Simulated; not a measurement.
# GaH− (doublet): correlated methods under varied settings at distance Ga1–H2 = 4.705 Å

What do other methods and options give for GaH− (doublet) at this geometry, and how long do they take?

Computed with an electronic-structure code, Gaussian basis. Level: the settings change from run to run.

13 further runs of the same task are left out: 11 that didn't finish, 2 set aside as unsound or not needed.

### Step 1. The geometry

The geometry derives from a PBE0/def2-TZVPD stationary point (not a proven minimum). One bond is set to the value named and the two fragments are kept rigid. No spin-orbit coupling is included. The filled d shell of Ga may be among the frozen orbitals whatever the setting's name suggests; the logs give the count.

2 atoms, charge -1, spin multiplicity 2.

Atoms are counted from 1 here; the program's logs count them from 0.

No contacts short enough for the rule that draws bonds.

### Step 2. NEVPT2(3,7)/def2-SVPD

Contents of in.yaml:

```yaml
crystal:
  periodic: [false, false, false]
  atoms:
    - {symbol: Ga, position_ang: [0.000000, 0.000000, 0.000000]}
    - {symbol: H, position_ang: [0.000000, 0.000000, 4.705000]}
basis:
  gaussian: {orbitals: def2-SVPD}
total_charge: -1
magnetization: {spin_polarized: false, initial_magnetization: 1}
correlation: {method: sc_nevpt2, electrons: outside_noble_gas, active_space: {window: {electrons: 3, orbitals: 7}, states: [{multiplicity: 2, weights: [1, 1, 1, 1]}], root: 2}}
scf: {lower_state_search: off}
```

Run with:

```
$ dft run in.yaml --threads 1 --pin off --events-out ev --progress --plain --max-ram 2393MiB
```

Log:

```text
Functional definition: HF
  name "HF"
  cite "Fock, Z. Phys. 61, 126 (1930) doi:10.1007/BF01340294"
  parent pbe
  exchange = exact_x
  correlation = 0
these checks for a lower state are left out or cut short: stability, starts, cluster_reference, orbital_swaps, neighbouring_geometries, increment
682 factors; integrals over basis functions are off by at most 2.0e-7 eV
mean field evaluation 1: about -52337.5582 eV, gradient 1.3e1 eV
mean field evaluation 2: about -52337.5817 eV, gradient 1.3e1 eV
mean field evaluation 4: about -52338.7852 eV, gradient 5.7e0 eV
mean field evaluation 8: about -52339.1673 eV, gradient 7.2e-1 eV
mean field evaluation 16: about -52339.1931 eV, gradient 4.6e-6 eV
mean field -52339.19313847 eV, -1923.4298710595 hartree, gradient 4.6e-6 eV, S^2 0.750000; 0 other end points of the search recorded, 0 dependent functions left out
reference -52339.19313847 eV, -1923.4298710595 hartree; 17, 16 occupied and 29, 30 virtual orbitals, 682 factors
state -52340.12981901 eV, -1923.4642934346 hartree
state -52340.11472423 eV, -1923.4637387114 hartree
state -52339.80766803 eV, -1923.4524546042 hartree
state -52339.59051180 eV, -1923.4444742598 hartree
state -52340.12981901 eV, -1923.4642934346 hartree; corrected -52341.38664547 eV, -1923.5104809548 hartree
state -52340.11472423 eV, -1923.4637387114 hartree; corrected -52341.38349346 eV, -1923.5103651206 hartree
state -52339.80766803 eV, -1923.4524546042 hartree; corrected -52341.07509400 eV, -1923.4990316497 hartree
state -52339.59051180 eV, -1923.4444742598 hartree; corrected -52340.85088583 eV, -1923.4907921515 hartree
Total energy: -52341.07509400 eV, -1923.4990316497 hartree
Checks for a lower state left out: stability, starts, cluster_reference, orbital_swaps, neighbouring_geometries, increment
```

Run time: 3.2 s. Hardware: 1 thread of Arm Neoverse V2, shared host.

From the report: 147 determinants; active occupations (of the averaged states) 1.55, 0.50, 0.50, 0.39, 0.06, 0.00, 0.00.

### Step 3. MP2 on ROHF/aug-cc-pVDZ

Contents of in.yaml:

```yaml
crystal:
  periodic: [false, false, false]
  atoms:
    - {symbol: Ga, position_ang: [0.000000, 0.000000, 0.000000]}
    - {symbol: H, position_ang: [0.000000, 0.000000, 4.705000]}
basis:
  gaussian: {orbitals: aug-cc-pVDZ}
total_charge: -1
magnetization: {spin_polarized: false, initial_magnetization: 1}
correlation: {method: mp2, electrons: outside_noble_gas}
output: {forces: true}
```

Launched as before.

Log (excerpt; [...] marks lines left out):

```text
Functional definition: HF
  name "HF"
  cite "Fock, Z. Phys. 61, 126 (1930) doi:10.1007/BF01340294"
  parent pbe
[...]
493 factors; integrals over basis functions are off by at most 6.8e-4 eV
[...]
mean field -52346.11938214 eV, -1923.6844058195 hartree, gradient 4.1e-6 eV, S^2 0.750000; 12 other end points of the search recorded, 0 dependent functions left out
unrestricted determinant -52346.25580884 eV, -1923.6894194082 hartree, S^2 1.2570
14 core orbitals not correlated: weight in the atoms' cores, before any rotation towards them, 1.000 or more for the frozen orbitals, at most 0.000 for the correlated occupied ones
reference -52346.11938214 eV, -1923.6844058195 hartree; 3, 2 occupied and 28, 29 virtual orbitals, 493 factors
second order -1.54721509 eV of doubles, -0.04496551 eV of singles
[...]
Total energy: -52347.71156274 eV, -1923.7429173773 hartree
Atom 0 at     0.000000     0.000000     0.000000 Å, force     0.000000     0.000000     0.177681 eV/Å
Atom 1 at     0.000000     0.000000     4.705000 Å, force    -0.000000     0.000000    -0.177681 eV/Å
Dipole moment:    -0.000000     0.000000    -4.039594 e Å
```

It took 1.9 s on 1 thread of Arm Neoverse V2, shared host.

### Step 4. CCSDT(Q)/B/6-31G

Contents of in.yaml:

```yaml
crystal:
  periodic: [false, false, false]
  atoms:
    - {symbol: Ga, position_ang: [0.000000, 0.000000, 0.000000]}
    - {symbol: H, position_ang: [0.000000, 0.000000, 4.705000]}
basis:
  gaussian: {orbitals: 6-31G}
total_charge: -1
magnetization: {spin_polarized: true, initial_magnetization: 1}
hamiltonian: {xc: {name: PBE}}
correlation: {method: ccsdt_q_b, electrons: outside_noble_gas}
```

Same command.

Log (excerpt; [...] marks lines left out):

```text
Functional definition: PBE
  name "PBE"
  cite "Perdew, Burke & Ernzerhof, Phys. Rev. Lett. 77, 3865 (1996) doi:10.1103/PhysRevLett.77.3865"
  parent pbe
[...]
442 factors; integrals over basis functions are off by at most 5.6e-8 eV
[...]
mean field -52373.31481136 eV, -1924.6838194098 hartree, gradient 2.0e-6 eV, S^2 1.239026; 14 other end points of the search recorded, 0 dependent functions left out
14 core orbitals not correlated: weight in the atoms' cores, before any rotation towards them, 1.000 or more for the frozen orbitals, at most 0.000 for the correlated occupied ones
reference -52337.17258355 eV, -1923.3556170357 hartree; 3, 2 occupied and 14, 15 virtual orbitals, 442 factors
second order -0.77696345 eV of doubles, -0.24834173 eV of singles
cycle   1  -1.02709164 eV  change   -3.1e-1 eV  update   7.4e-2
[...]
cycle  51  -1.55269220 eV  change    3.1e-8 eV  update   4.3e-8
perturbative correction -0.00166569 eV, -0.0000612130 hartree
WARN: these amplitudes may be one of several solutions (largest doubles amplitude 0.34, level shift 6.71 eV)
Total energy: -52338.72694144 eV, -1923.4127386346 hartree
```

Run time: 9 s. Hardware: 1 thread of Arm Neoverse V2, shared host.

From the report: ⟨S²⟩ of the determinant 1.239 (pure doublet: 0.75); correlation -1.5544 eV; T1 0.113; largest double amplitude 0.34. The orbitals are Kohn-Sham ones, so correlation energy and T1 don't compare with those on Hartree-Fock orbitals. The report flags that the cluster equations may have other roots.

### Step 5. BCCD on UHF/cc-pVTZ

Contents of in.yaml:

```yaml
crystal:
  periodic: [false, false, false]
  atoms:
    - {symbol: Ga, position_ang: [0.000000, 0.000000, 0.000000]}
    - {symbol: H, position_ang: [0.000000, 0.000000, 4.705000]}
basis:
  gaussian: {orbitals: cc-pVTZ, point_charges: [{charge: 1.00, position_ang: [2.807, -0.257, -0.013]}]}
total_charge: -1
magnetization: {spin_polarized: true, initial_magnetization: 1}
hamiltonian: {pseudopotentials: {relativity: none}}
correlation: {method: bccd, electrons: outside_noble_gas}
```

Launched as before.

Log (excerpt; [...] marks lines left out):

```text
Functional definition: HF
  name "HF"
  cite "Fock, Z. Phys. 61, 126 (1930) doi:10.1007/BF01340294"
  parent pbe
[...]
354 factors; integrals over basis functions are off by at most 3.3e-4 eV
[...]
mean field -52355.21020643 eV, -1924.0184874504 hartree, gradient 2.6e-9 eV, S^2 1.025180; 27 other end points of the search recorded, 0 dependent functions left out
determinant -52355.21020643 eV, -1924.0184874504 hartree, with singles and doubles -52356.95136013 eV, -1924.0824736687 hartree
determinant -52355.21000155 eV, -1924.0184799210 hartree, with singles and doubles -52356.95146780 eV, -1924.0824776254 hartree
determinant -52354.68836914 eV, -1923.9993102835 hartree, with singles and doubles -52356.20461643 eV, -1924.0550313437 hartree
determinant -52354.67796422 eV, -1923.9989279099 hartree, with singles and doubles -52356.18630180 eV, -1924.0543582935 hartree
[...]
determinant -52352.45425821 eV, -1923.9172082210 hartree, with singles and doubles -52354.18862035 eV, -1923.9809448544 hartree
determinant -52352.42322773 eV, -1923.9160678722 hartree, with singles and doubles -52354.15272599 eV, -1923.9796257607 hartree
determinant -52355.21020643 eV, -1924.0184874504 hartree, with singles and doubles -52356.93275286 eV, -1924.0817898640 hartree
determinant -52355.21000155 eV, -1924.0184799210 hartree, with singles and doubles -52356.93279674 eV, -1924.0817914764 hartree
14 core orbitals not correlated: weight in the atoms' cores, before any rotation towards them, 1.000 or more for the frozen orbitals, at most 0.000 for the correlated occupied ones
reference -52355.21000155 eV, -1924.0184799210 hartree; 3, 2 occupied and 40, 41 virtual orbitals, 354 factors
second order -1.19372422 eV of doubles, -0.00000000 eV of singles
cycle   1  -1.75644348 eV  change   -3.4e-2 eV  update   2.5e-2
[...]
cycle  15  -1.72174805 eV  change    2.2e-6 eV  update   5.8e-6
Total energy: -52356.93174960 eV, -1924.0817529948 hartree
```

It took 13 s on 1 thread of Arm Neoverse V2, shared host.

From the report: ⟨S²⟩ of the determinant 1.023 (pure doublet: 0.75); correlation -1.7217 eV; largest double amplitude 0.07.

### Step 6. CCSDT on ROHF/aug-cc-pVDZ

Contents of in.yaml:

```yaml
crystal:
  periodic: [false, false, false]
  atoms:
    - {symbol: Ga, position_ang: [0.000000, 0.000000, 0.000000]}
    - {symbol: H, position_ang: [0.000000, 0.000000, 4.705000]}
basis:
  gaussian: {orbitals: aug-cc-pVDZ}
total_charge: -1
magnetization: {spin_polarized: false, initial_magnetization: 1}
hamiltonian: {pseudopotentials: {relativity: scalar}}
correlation: {method: ccsdt, electrons: outside_noble_gas, diis_vectors: 1}
```

The command is unchanged.

Log (excerpt; [...] marks lines left out):

```text
Functional definition: HF
  name "HF"
  cite "Fock, Z. Phys. 61, 126 (1930) doi:10.1007/BF01340294"
  parent pbe
[...]
778 factors; integrals over basis functions are off by at most 2.6e-7 eV
[...]
mean field -52755.32257897 eV, -1938.7223459351 hartree, gradient 3.3e-6 eV, S^2 0.750000; 15 other end points of the search recorded, 0 dependent functions left out
[...]
determinant -52755.32257897 eV, -1938.7223459351 hartree, with singles and doubles -52757.64788072 eV, -1938.8077991983 hartree
determinant -52755.07144524 eV, -1938.7131169408 hartree, with singles and doubles -52757.39112885 eV, -1938.7983637410 hartree
determinant -52754.57273939 eV, -1938.6947898388 hartree, with singles and doubles -52756.48206326 eV, -1938.7649561970 hartree
determinant -52754.56743080 eV, -1938.6945947516 hartree, with singles and doubles -52757.00794323 eV, -1938.7842819294 hartree
[...]
determinant -52751.90364054 eV, -1938.5967022653 hartree, with singles and doubles -52754.26594771 eV, -1938.6835154526 hartree
determinant -52755.32257897 eV, -1938.7223459351 hartree, with singles and doubles -52757.64979677 eV, -1938.8078696118 hartree
determinant -52755.07144524 eV, -1938.7131169408 hartree, with singles and doubles -52757.39102358 eV, -1938.7983598727 hartree
[...]
unrestricted determinant -52755.56759395 eV, -1938.7313500695 hartree, S^2 1.6207
14 core orbitals not correlated: weight in the atoms' cores, before any rotation towards them, 1.000 or more for the frozen orbitals, at most 0.000 for the correlated occupied ones
reference -52755.32257897 eV, -1938.7223459351 hartree; 3, 2 occupied and 28, 29 virtual orbitals, 778 factors
second order -1.54453775 eV of doubles, -0.04464904 eV of singles
cycle   1  -2.04894305 eV  change   -4.6e-1 eV  update   8.3e-2
[...]
cycle  20  -2.38771955 eV  change   -3.6e-8 eV  update   4.8e-7
Total energy: -52757.71029851 eV, -1938.8100930099 hartree
Relativity: scalar
```

It took 19 s on 1 thread of Arm Neoverse V2, shared host.

From the report: correlation -2.3877 eV; T1 0.065; largest double amplitude 0.10.

### Step 7. BCCD on UHF/aug-cc-pVDZ

Contents of in.yaml:

```yaml
crystal:
  periodic: [false, false, false]
  atoms:
    - {symbol: Ga, position_ang: [0.000000, 0.000000, 0.000000]}
    - {symbol: H, position_ang: [0.000000, 0.000000, 4.705000]}
basis:
  gaussian: {orbitals: aug-cc-pVDZ}
total_charge: -1
magnetization: {spin_polarized: true, initial_magnetization: 1}
hamiltonian: {pseudopotentials: {relativity: scalar}}
correlation: {method: bccd, electrons: outside_noble_gas}
accuracy: high
scf: {omitted_lower_state_checks: [cluster_reference]}
```

Same command.

Log (excerpt; [...] marks lines left out):

```text
Functional definition: HF
  name "HF"
  cite "Fock, Z. Phys. 61, 126 (1930) doi:10.1007/BF01340294"
  parent pbe
[...]
772 factors; integrals over basis functions are off by at most 4.4e-9 eV
[...]
mean field -52755.56759400 eV, -1938.7313500715 hartree, gradient 3.2e-8 eV, S^2 1.620731; 20 other end points of the search recorded, 0 dependent functions left out
14 core orbitals not correlated: weight in the atoms' cores, before any rotation towards them, 1.000 or more for the frozen orbitals, at most 0.000 for the correlated occupied ones
reference -52755.56759400 eV, -1938.7313500715 hartree; 3, 2 occupied and 28, 29 virtual orbitals, 772 factors
second order -1.15223693 eV of doubles, -0.00000000 eV of singles
cycle   1  -1.48813535 eV  change   -3.4e-1 eV  update   7.8e-2
[...]
cycle  56  -2.08192191 eV  change  -5.0e-12 eV  update  5.6e-10
Total energy: -52757.64951591 eV, -1938.8078592906 hartree
Relativity: scalar
Checks for a lower state left out: cluster_reference
```

It took 6.5 s on 1 thread of Arm Neoverse V2, shared host.

From the report: ⟨S²⟩ of the determinant 1.621 (pure doublet: 0.75); correlation -2.0819 eV; largest double amplitude 0.09. The determinant is far from a pure spin state, so its energy mixes those of several spin states (harmless only where they are near-degenerate, as at dissociation).

### Step 8. NEVPT2(1,10)/cc-pVDZ

Contents of in.yaml:

```yaml
crystal:
  periodic: [false, false, false]
  atoms:
    - {symbol: Ga, position_ang: [0.000000, 0.000000, 0.000000]}
    - {symbol: H, position_ang: [0.000000, 0.000000, 4.705000]}
basis:
  gaussian: {orbitals: cc-pVDZ}
total_charge: -1
magnetization: {spin_polarized: false, initial_magnetization: 1}
correlation: {method: sc_nevpt2, electrons: outside_noble_gas, active_space: {window: {electrons: 1, orbitals: 10}}}
```

The command is unchanged.

Log (excerpt; [...] marks lines left out):

```text
Functional definition: HF
  name "HF"
  cite "Fock, Z. Phys. 61, 126 (1930) doi:10.1007/BF01340294"
  parent pbe
[...]
367 factors; integrals over basis functions are off by at most 2.3e-4 eV
[...]
mean field -52345.25243115 eV, -1923.6525459583 hartree, gradient 1.8e-6 eV, S^2 0.750000; 12 other end points of the search recorded, 0 dependent functions left out
reference -52345.25243115 eV, -1923.6525459583 hartree; 17, 16 occupied and 15, 16 virtual orbitals, 367 factors
state -52345.25243115 eV, -1923.6525459583 hartree
state -52345.25243115 eV, -1923.6525459583 hartree; corrected -52346.54009586 eV, -1923.6998667638 hartree
state -52344.61096838 eV, -1923.6289726365 hartree
state -52344.61096838 eV, -1923.6289726365 hartree; corrected -52345.64423232 eV, -1923.6669443858 hartree
state -52345.25243115 eV, -1923.6525459583 hartree; corrected -52346.54009586 eV, -1923.6998667638 hartree
WARN: 9 active orbitals are nearly empty or full. The corrections depend on them more than the energy does, and are more stable in an active space without them
Total energy: -52346.54009586 eV, -1923.6998667638 hartree
```

Wall time 3.7 s (1 thread of Arm Neoverse V2, shared host).

From the report: 2 determinants; active occupations 1.00, 0.00, 0.00, 0.00, 0.00, 0.00, 0.00, 0.00, 0.00, 0.00. The report marks this result as in doubt.

### Step 9. CCSD on ROHF/def2-SVPD

Contents of in.yaml:

```yaml
crystal:
  periodic: [false, false, false]
  atoms:
    - {symbol: Ga, position_ang: [0.000000, 0.000000, 0.000000]}
    - {symbol: H, position_ang: [0.000000, 0.000000, 4.705000]}
basis:
  gaussian: {orbitals: def2-SVPD}
total_charge: -1
magnetization: {spin_polarized: false, initial_magnetization: 1}
correlation: {method: ccsd, electrons: outside_noble_gas}
```

The command is unchanged.

Log (excerpt; [...] marks lines left out):

```text
Functional definition: HF
  name "HF"
  cite "Fock, Z. Phys. 61, 126 (1930) doi:10.1007/BF01340294"
  parent pbe
[...]
440 factors; integrals over basis functions are off by at most 6.8e-4 eV
[...]
mean field -52339.49270265 eV, -1923.4408798399 hartree, gradient 1.8e-6 eV, S^2 0.750000; 17 other end points of the search recorded, 0 dependent functions left out
[...]
determinant -52339.49270265 eV, -1923.4408798399 hartree, with singles and doubles -52341.78161358 eV, -1923.5249957654 hartree
determinant -52339.19313693 eV, -1923.4298710028 hartree, with singles and doubles -52341.43941828 eV, -1923.5124203199 hartree
determinant -52338.69307316 eV, -1923.4114939984 hartree, with singles and doubles -52340.91844715 eV, -1923.4932749839 hartree
determinant -52338.60051409 eV, -1923.4080925153 hartree, with singles and doubles -52340.56766401 eV, -1923.4803839414 hartree
determinant -52336.73460152 eV, -1923.3395214930 hartree, with singles and doubles -52339.29222544 eV, -1923.4335124383 hartree
determinant -52339.49270265 eV, -1923.4408798399 hartree, with singles and doubles -52341.76545357 eV, -1923.5244018959 hartree
determinant -52339.19313693 eV, -1923.4298710028 hartree, with singles and doubles -52341.41085310 eV, -1923.5113705691 hartree
unrestricted determinant -52340.00821491 eV, -1923.4598245663 hartree, S^2 1.7192
14 core orbitals not correlated: weight in the atoms' cores, before any rotation towards them, 1.000 or more for the frozen orbitals, at most 0.000 for the correlated occupied ones
reference -52339.49270265 eV, -1923.4408798399 hartree; 3, 2 occupied and 29, 30 virtual orbitals, 440 factors
second order -1.52829088 eV of doubles, -0.04822466 eV of singles
cycle   1  -2.27275093 eV  change  -9.8e-10 eV  update   4.8e-6
Total energy: -52341.76545357 eV, -1923.5244018959 hartree
```

It took 6.5 s on 1 thread of Arm Neoverse V2, shared host.

From the report: correlation -2.2728 eV; T1 0.098; largest double amplitude 0.10.

### Step 10. HF/cc-pVDZ

Contents of in.yaml:

```yaml
crystal:
  periodic: [false, false, false]
  atoms:
    - {symbol: Ga, position_ang: [0.000000, 0.000000, 0.000000]}
    - {symbol: H, position_ang: [0.000000, 0.000000, 4.705000]}
basis:
  gaussian: {orbitals: cc-pVDZ}
total_charge: -1
magnetization: {spin_polarized: false, initial_magnetization: 1}
hamiltonian: {xc: hf}
output: {forces: true, orbitals: {seedname: orbitals}}
```

The command is unchanged.

Log (excerpt; [...] marks lines left out):

```text
Functional definition: HF
  name "HF"
  cite "Fock, Z. Phys. 61, 126 (1930) doi:10.1007/BF01340294"
  parent pbe
[...]
367 factors; integrals over basis functions are off by at most 2.3e-4 eV
[...]
mean field -52345.25243115 eV, -1923.6525459583 hartree, gradient 4.5e-6 eV, S^2 0.750000; 5 other end points of the search recorded, 0 dependent functions left out
[...]
reference -52345.25243115 eV, -1923.6525459583 hartree; 17, 16 occupied and 15, 16 virtual orbitals, 367 factors
Total energy: -52345.25243115 eV, -1923.6525459583 hartree
Atom 0 at     0.000000     0.000000     0.000000 Å, force     0.000000    -0.000000     0.352872 eV/Å
Atom 1 at     0.000000     0.000000     4.705000 Å, force    -0.000000    -0.000000    -0.352872 eV/Å
Dipole moment:    -0.000000    -0.000000    -3.811369 e Å
```

It took 0.63 s on 1 thread of Arm Neoverse V2, shared host.

### Step 11. All runs side by side

Where basis and cores are those of an earlier FCI/aug-cc-pVDZ run (-52348.5204 eV), and the state is the same kind, the miss against it is given. † marks a result that the program doubts.

```
                                               level         correlated  functions  energy (eV)  from FCI (meV)    time
NEVPT2(3,7)/def2-SVPD (excited root 2 of an average)  outside noble gas         46  -52341.0751                   3.2 s
                             MP2 on ROHF/aug-cc-pVDZ  outside noble gas         45  -52347.7116           808.8   1.9 s
                CCSDT(Q)/B/6-31G (on PBE orbitals) †  outside noble gas         31  -52338.7269                     9 s
         BCCD on UHF/cc-pVTZ (beside a point charge)  outside noble gas         57  -52356.9317                    13 s
          CCSDT on ROHF/aug-cc-pVDZ (relativity set)  outside noble gas         45  -52757.7103                    19 s
            BCCD on UHF/aug-cc-pVDZ (relativity set)  outside noble gas         45  -52757.6495                   6.5 s
                              NEVPT2(1,10)/cc-pVDZ †  outside noble gas         32  -52346.5401                   3.7 s
                              CCSD on ROHF/def2-SVPD  outside noble gas         46  -52341.7655                   6.5 s
                                          HF/cc-pVDZ                            32  -52345.2524                  0.63 s
```

### Step 12. What came out

| quantity | value |
| --- | --- |
| runs | 9 |
| quickest | HF/cc-pVDZ, 0.63 s |
| slowest | CCSDT on ROHF/aug-cc-pVDZ (relativity set), 19 s |

**Reading.** Total energies in different bases, with other cores or another treatment of relativity can't be set against each other. CCSDT on ROHF/aug-cc-pVDZ (relativity set) took 29 times as long as HF/cc-pVDZ; the jobs differ in more than the method.
